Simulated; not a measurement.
# CH11GaGe2Si: a spread of methods and bases, part 2 of 2

Gaussian basis; the settings change from run to run.

### Step 8. wB97X/STO-3G

Set apart from the defaults: high accuracy.

Input file in.yaml:

```yaml
crystal:
  periodic: [false, false, false]
  atoms:
    - {symbol: C, position_ang: [0.462517, 1.729361, -1.033139]}
    - {symbol: Si, position_ang: [0.973851, 0.507579, 0.307507]}
    - {symbol: Ga, position_ang: [3.146844, -0.474756, 0.021946]}
    - {symbol: Ge, position_ang: [-0.575165, -1.311990, 0.323260]}
    - {symbol: Ge, position_ang: [-2.850864, -0.504065, 0.549520]}
    - {symbol: H, position_ang: [0.519947, 1.262786, -2.018891]}
    - {symbol: H, position_ang: [-0.562037, 2.074430, -0.877628]}
    - {symbol: H, position_ang: [1.119433, 2.601952, -1.034457]}
    - {symbol: H, position_ang: [0.845394, 1.149202, 1.650093]}
    - {symbol: H, position_ang: [3.838476, -0.516680, -1.392940]}
    - {symbol: H, position_ang: [3.878854, -1.177467, 1.224110]}
    - {symbol: H, position_ang: [-0.472157, -2.117684, -0.989772]}
    - {symbol: H, position_ang: [-0.269428, -2.289850, 1.474961]}
    - {symbol: H, position_ang: [-3.177718, 0.466707, -0.599423]}
    - {symbol: H, position_ang: [-3.006341, 0.254926, 1.878287]}
    - {symbol: H, position_ang: [-3.871596, -1.654452, 0.516537]}
basis:
  gaussian: {orbitals: STO-3G}
hamiltonian: {xc: {name: wB97X}}
accuracy: high
```

The run is started by

```console
$ dft run in.yaml --threads 2 --pin off --events-out ev --progress --plain --max-ram 32768MiB --backend cpu
```

The program printed, cut to the lines that bear on the results:

```text
Functional definition: wB97X
  name "wB97X"
  cite "Chai & Head-Gordon, J. Chem. Phys. 128, 084106 (2008) doi:10.1063/1.2834918"
  cite "Becke, J. Chem. Phys. 107, 8554 (1997) doi:10.1063/1.475007"
[...]
  # The coefficients of nought are those of the uniform gas.
[...]
      + exact_x_lr(omega)
[...]
      + integral(e_c_pw_opposite_spin*poly(b97_u_opposite, 1, cos1, cos2, cos3, cos4))
1374 factors; integrals over basis functions are off by at most 2.8e-8 eV
382 factors; integrals over basis functions are off by at most 2.1e-9 eV
[...]
mean field -172490.99655592 eV, -6338.9272048332 hartree, gradient 2.1e-8 eV, S^2 0.000000; 6 other end points of the search recorded, 0 dependent functions left out
reference -172490.99655272 eV, -6338.9272047156 hartree; 63, 63 occupied and 16, 16 virtual orbitals, 1374 factors
Total energy: -172490.99655272 eV, -6338.9272047156 hartree
```

Run time: 74 s. Hardware: 2 threads of AMD EPYC 7R13, shared host; peak memory 0.83 GiB.

### Step 9. RPBE/x2c-TZVPPall

This run has atoms shaken by 0.03 Å, finite nuclei.

Input file in.yaml:

```yaml
crystal:
  periodic: [false, false, false]
  atoms:
    - {symbol: C, position_ang: [0.440449, 1.752742, -1.022641]}
    - {symbol: Si, position_ang: [0.985080, 0.531004, 0.303683]}
    - {symbol: Ga, position_ang: [3.127541, -0.458173, 0.013670]}
    - {symbol: Ge, position_ang: [-0.530916, -1.273030, 0.274950]}
    - {symbol: Ge, position_ang: [-2.845848, -0.535484, 0.522598]}
    - {symbol: H, position_ang: [0.531136, 1.298121, -2.047670]}
    - {symbol: H, position_ang: [-0.598849, 2.088420, -0.898891]}
    - {symbol: H, position_ang: [1.081306, 2.597822, -1.036626]}
    - {symbol: H, position_ang: [0.878246, 1.110110, 1.660737]}
    - {symbol: H, position_ang: [3.842879, -0.487930, -1.390302]}
    - {symbol: H, position_ang: [3.867134, -1.194796, 1.229423]}
    - {symbol: H, position_ang: [-0.473686, -2.113562, -0.932697]}
    - {symbol: H, position_ang: [-0.281748, -2.240618, 1.472093]}
    - {symbol: H, position_ang: [-3.170085, 0.512483, -0.549188]}
    - {symbol: H, position_ang: [-2.985819, 0.280942, 1.790067]}
    - {symbol: H, position_ang: [-3.877459, -1.605812, 0.467908]}
basis:
  gaussian: {orbitals: x2c-TZVPPall, nuclear_model: gaussian}
hamiltonian: {xc: {name: RPBE}}
output: {forces: true}
```

The run is started by

```console
$ dft run in.yaml --threads 2 --pin off --events-out ev --progress --plain --max-ram 32768MiB --backend cuda --devices 0, --max-vram 18GiB
```

The program printed, cut to the lines that bear on the results:

```text
Functional definition: RPBE
  name "RPBE"
  cite "Hammer, Hansen & Nørskov, Phys. Rev. B 59, 7413 (1999) doi:10.1103/PhysRevB.59.7413"
  cite "Perdew, Burke & Ernzerhof, Phys. Rev. Lett. 77, 3865 (1996) doi:10.1103/PhysRevLett.77.3865"
[...]
2253 factors; their error is unknown
[...]
mean field -176224.07182913 eV, -6476.1151907545 hartree, gradient 2.3e-5 eV, S^2 0.000000; 0 other end points of the search recorded, 0 dependent functions left out
[...]
reference -176224.07189120 eV, -6476.1151930356 hartree; 63, 63 occupied and 308, 308 virtual orbitals, 2253 factors
Total energy: -176224.07189120 eV, -6476.1151930356 hartree
Relativity: scalar
Atom 0 at     0.440449     1.752742    -1.022641 Å, force    -0.621598    -0.954045    -1.036354 eV/Å
Atom 1 at     0.985080     0.531004     0.303683 Å, force     0.087274    -0.021061    -0.155209 eV/Å
[...]
Atom 6 at    -0.598849     2.088420    -0.898891 Å, force     0.028127    -0.004604     0.055134 eV/Å
Atom 7 at     1.081306     2.597822    -1.036626 Å, force     0.755729     1.203020     0.074476 eV/Å
Atom 8 at     0.878246     1.110110     1.660737 Å, force    -0.084244     0.222376     0.360455 eV/Å
Atom 9 at     3.842879    -0.487930    -1.390302 Å, force     0.031308    -0.022255    -0.057000 eV/Å
Atom 10 at     3.867134    -1.194796     1.229423 Å, force    -0.147675     0.128131    -0.221134 eV/Å
Atom 11 at    -0.473686    -2.113562    -0.932697 Å, force     0.148857    -0.761311    -1.216386 eV/Å
Atom 12 at    -0.281748    -2.240618     1.472093 Å, force     0.055692     0.044250    -0.061805 eV/Å
Atom 13 at    -3.170085     0.512483    -0.549188 Å, force    -0.076312     0.069737    -0.363024 eV/Å
Atom 14 at    -2.985819     0.280942     1.790067 Å, force    -0.059353     0.123646     0.629678 eV/Å
Atom 15 at    -3.877459    -1.605812     0.467908 Å, force    -0.642780    -0.772056    -0.007790 eV/Å
Dipole moment:     0.015294     0.203181    -0.132364 e Å
```

Wall time 4.8 s (1 × H100 (card shared with other runs) with 2 threads of AMD EPYC 7R13, shared host); peak host memory 0.92 GiB.

Largest force 1.540 eV/Å, dipole 1.17 D.

### Step 10. BLYP/def2-mTZVPP

This run has coordinates scaled by 1.12, density fitting with def2-universal-jkfit.

Input file in.yaml:

```yaml
crystal:
  periodic: [false, false, false]
  atoms:
    - {symbol: C, position_ang: [0.518019, 1.936884, -1.157116]}
    - {symbol: Si, position_ang: [1.090713, 0.568488, 0.344408]}
    - {symbol: Ga, position_ang: [3.524465, -0.531727, 0.024579]}
    - {symbol: Ge, position_ang: [-0.644185, -1.469429, 0.362052]}
    - {symbol: Ge, position_ang: [-3.192967, -0.564552, 0.615463]}
    - {symbol: H, position_ang: [0.582341, 1.414320, -2.261158]}
    - {symbol: H, position_ang: [-0.629481, 2.323362, -0.982943]}
    - {symbol: H, position_ang: [1.253765, 2.914187, -1.158592]}
    - {symbol: H, position_ang: [0.946842, 1.287107, 1.848104]}
    - {symbol: H, position_ang: [4.299094, -0.578682, -1.560093]}
    - {symbol: H, position_ang: [4.344317, -1.318763, 1.371003]}
    - {symbol: H, position_ang: [-0.528816, -2.371806, -1.108545]}
    - {symbol: H, position_ang: [-0.301760, -2.564632, 1.651956]}
    - {symbol: H, position_ang: [-3.559045, 0.522712, -0.671353]}
    - {symbol: H, position_ang: [-3.367102, 0.285518, 2.103681]}
    - {symbol: H, position_ang: [-4.336188, -1.852986, 0.578521]}
basis:
  gaussian: {orbitals: def2-mTZVPP, fitting: {mean_field: def2-universal-jkfit}}
hamiltonian: {xc: {name: BLYP}}
output: {forces: true}
```

The run is started by

```console
$ dft run in.yaml --threads 2 --pin off --events-out ev --progress --plain --max-ram 32768MiB --backend cpu
```

The program printed, cut to the lines that bear on the results:

```text
Functional definition: BLYP
  name "BLYP"
  cite "Becke, Phys. Rev. A 38, 3098 (1988) doi:10.1103/PhysRevA.38.3098"
  cite "Lee, Yang & Parr, Phys. Rev. B 37, 785 (1988) doi:10.1103/PhysRevB.37.785"
[...]
1199 factors; integrals over basis functions are off by at most 4.2e-1 eV
[...]
mean field -174509.60387084 eV, -6413.1096553954 hartree, gradient 6.6e-5 eV, S^2 0.000000; 0 other end points of the search recorded, 0 dependent functions left out
[...]
reference -174509.60440908 eV, -6413.1096751755 hartree; 63, 63 occupied and 146, 146 virtual orbitals, 1199 factors
Total energy: -174509.60440908 eV, -6413.1096751755 hartree
Atom 0 at     0.518019     1.936884    -1.157116 Å, force    -0.272939     0.695983    -0.788817 eV/Å
Atom 1 at     1.090713     0.568488     0.344408 Å, force    -0.418783     0.592030     0.197852 eV/Å
[...]
Atom 6 at    -0.629481     2.323362    -0.982943 Å, force     2.678702    -0.919096    -0.370052 eV/Å
Atom 7 at     1.253765     2.914187    -1.158592 Å, force    -1.693784    -2.280651     0.037669 eV/Å
Atom 8 at     0.946842     1.287107     1.848104 Å, force     0.156809    -0.790308    -1.786046 eV/Å
Atom 9 at     4.299094    -0.578682    -1.560093 Å, force    -0.679780     0.039601     1.380243 eV/Å
Atom 10 at     4.344317    -1.318763     1.371003 Å, force    -0.728761     0.688328    -1.167639 eV/Å
Atom 11 at    -0.528816    -2.371806    -1.108545 Å, force    -0.114827     0.881920     1.518581 eV/Å
Atom 12 at    -0.301760    -2.564632     1.651956 Å, force    -0.344287     1.087346    -1.328873 eV/Å
Atom 13 at    -3.559045     0.522712    -0.671353 Å, force     0.358038    -1.147727     1.376690 eV/Å
Atom 14 at    -3.367102     0.285518     2.103681 Å, force     0.149171    -0.895480    -1.587641 eV/Å
Atom 15 at    -4.336188    -1.852986     0.578521 Å, force     1.173720     1.379338     0.045183 eV/Å
Dipole moment:     0.104466     0.181853    -0.079829 e Å
```

Run time: 3.5 s. Hardware: 2 threads of AMD EPYC 7R13, shared host; peak memory 0.35 GiB.

Largest force 2.868 eV/Å, dipole 1.08 D.

### Step 11. The runs in one table

```
               level  charge  multiplicity               geometry  functions  energy (eV)     time
B2GP-PLYP/def2-mTZVP       1             2  relaxed, point charge        182  -174452.456  2.7 min
    BLYP/aug-cc-pVDZ       1             2                 shaken        257  -174496.116     31 s
   B2PLYP/cc-pVTZ-DK       0             1                relaxed        347  -176193.372    7.5 s
  SVWN5/ANO-RCC-VTZP       0             1                 shaken        347  -175919.802  2.2 min
         RPBE/6-31G*       0             1                relaxed        161  -174479.825    4.4 s
    wPBEh/def2-TZVPD       1             2                relaxed        341  -174475.113      9 s
        wB97X/STO-3G       0             1                relaxed         79  -172490.997     74 s
   RPBE/x2c-TZVPPall       0             1                 shaken        371  -176224.072    4.8 s
    BLYP/def2-mTZVPP       0             1                 scaled        209  -174509.604    3.5 s
```

### Step 12. Summary of results

The summary covers parts 1 to 2.

| quantity | value |
| --- | --- |
| runs | 9 |
| quickest | BLYP/def2-mTZVPP, 3.5 s |
| slowest | B2GP-PLYP/def2-mTZVP, 2.7 min |
| spread of total energies, same state and geometry | 3702.4 eV |
| dipole, same state and geometry | 1.07 to 1.13 D |

In words: Run time spans a factor of 45, from BLYP/def2-mTZVPP to B2GP-PLYP/def2-mTZVP. The jobs differ in tasks and options as well as level. The totals spread over 3702 eV; they can't be compared across methods or bases. Some of these runs are scalar-relativistic and others not, which shifts the totals of all-electron atoms past neon by eV; core potentials, where a basis has them, take the core out of the total altogether. At the PBE0-D4/def2-TZVP geometry and in the same state, runs without warnings or point charges leave forces up to 0.36 eV/Å (RPBE/6-31G*), against 14.1 eV/Å where the atoms were moved.
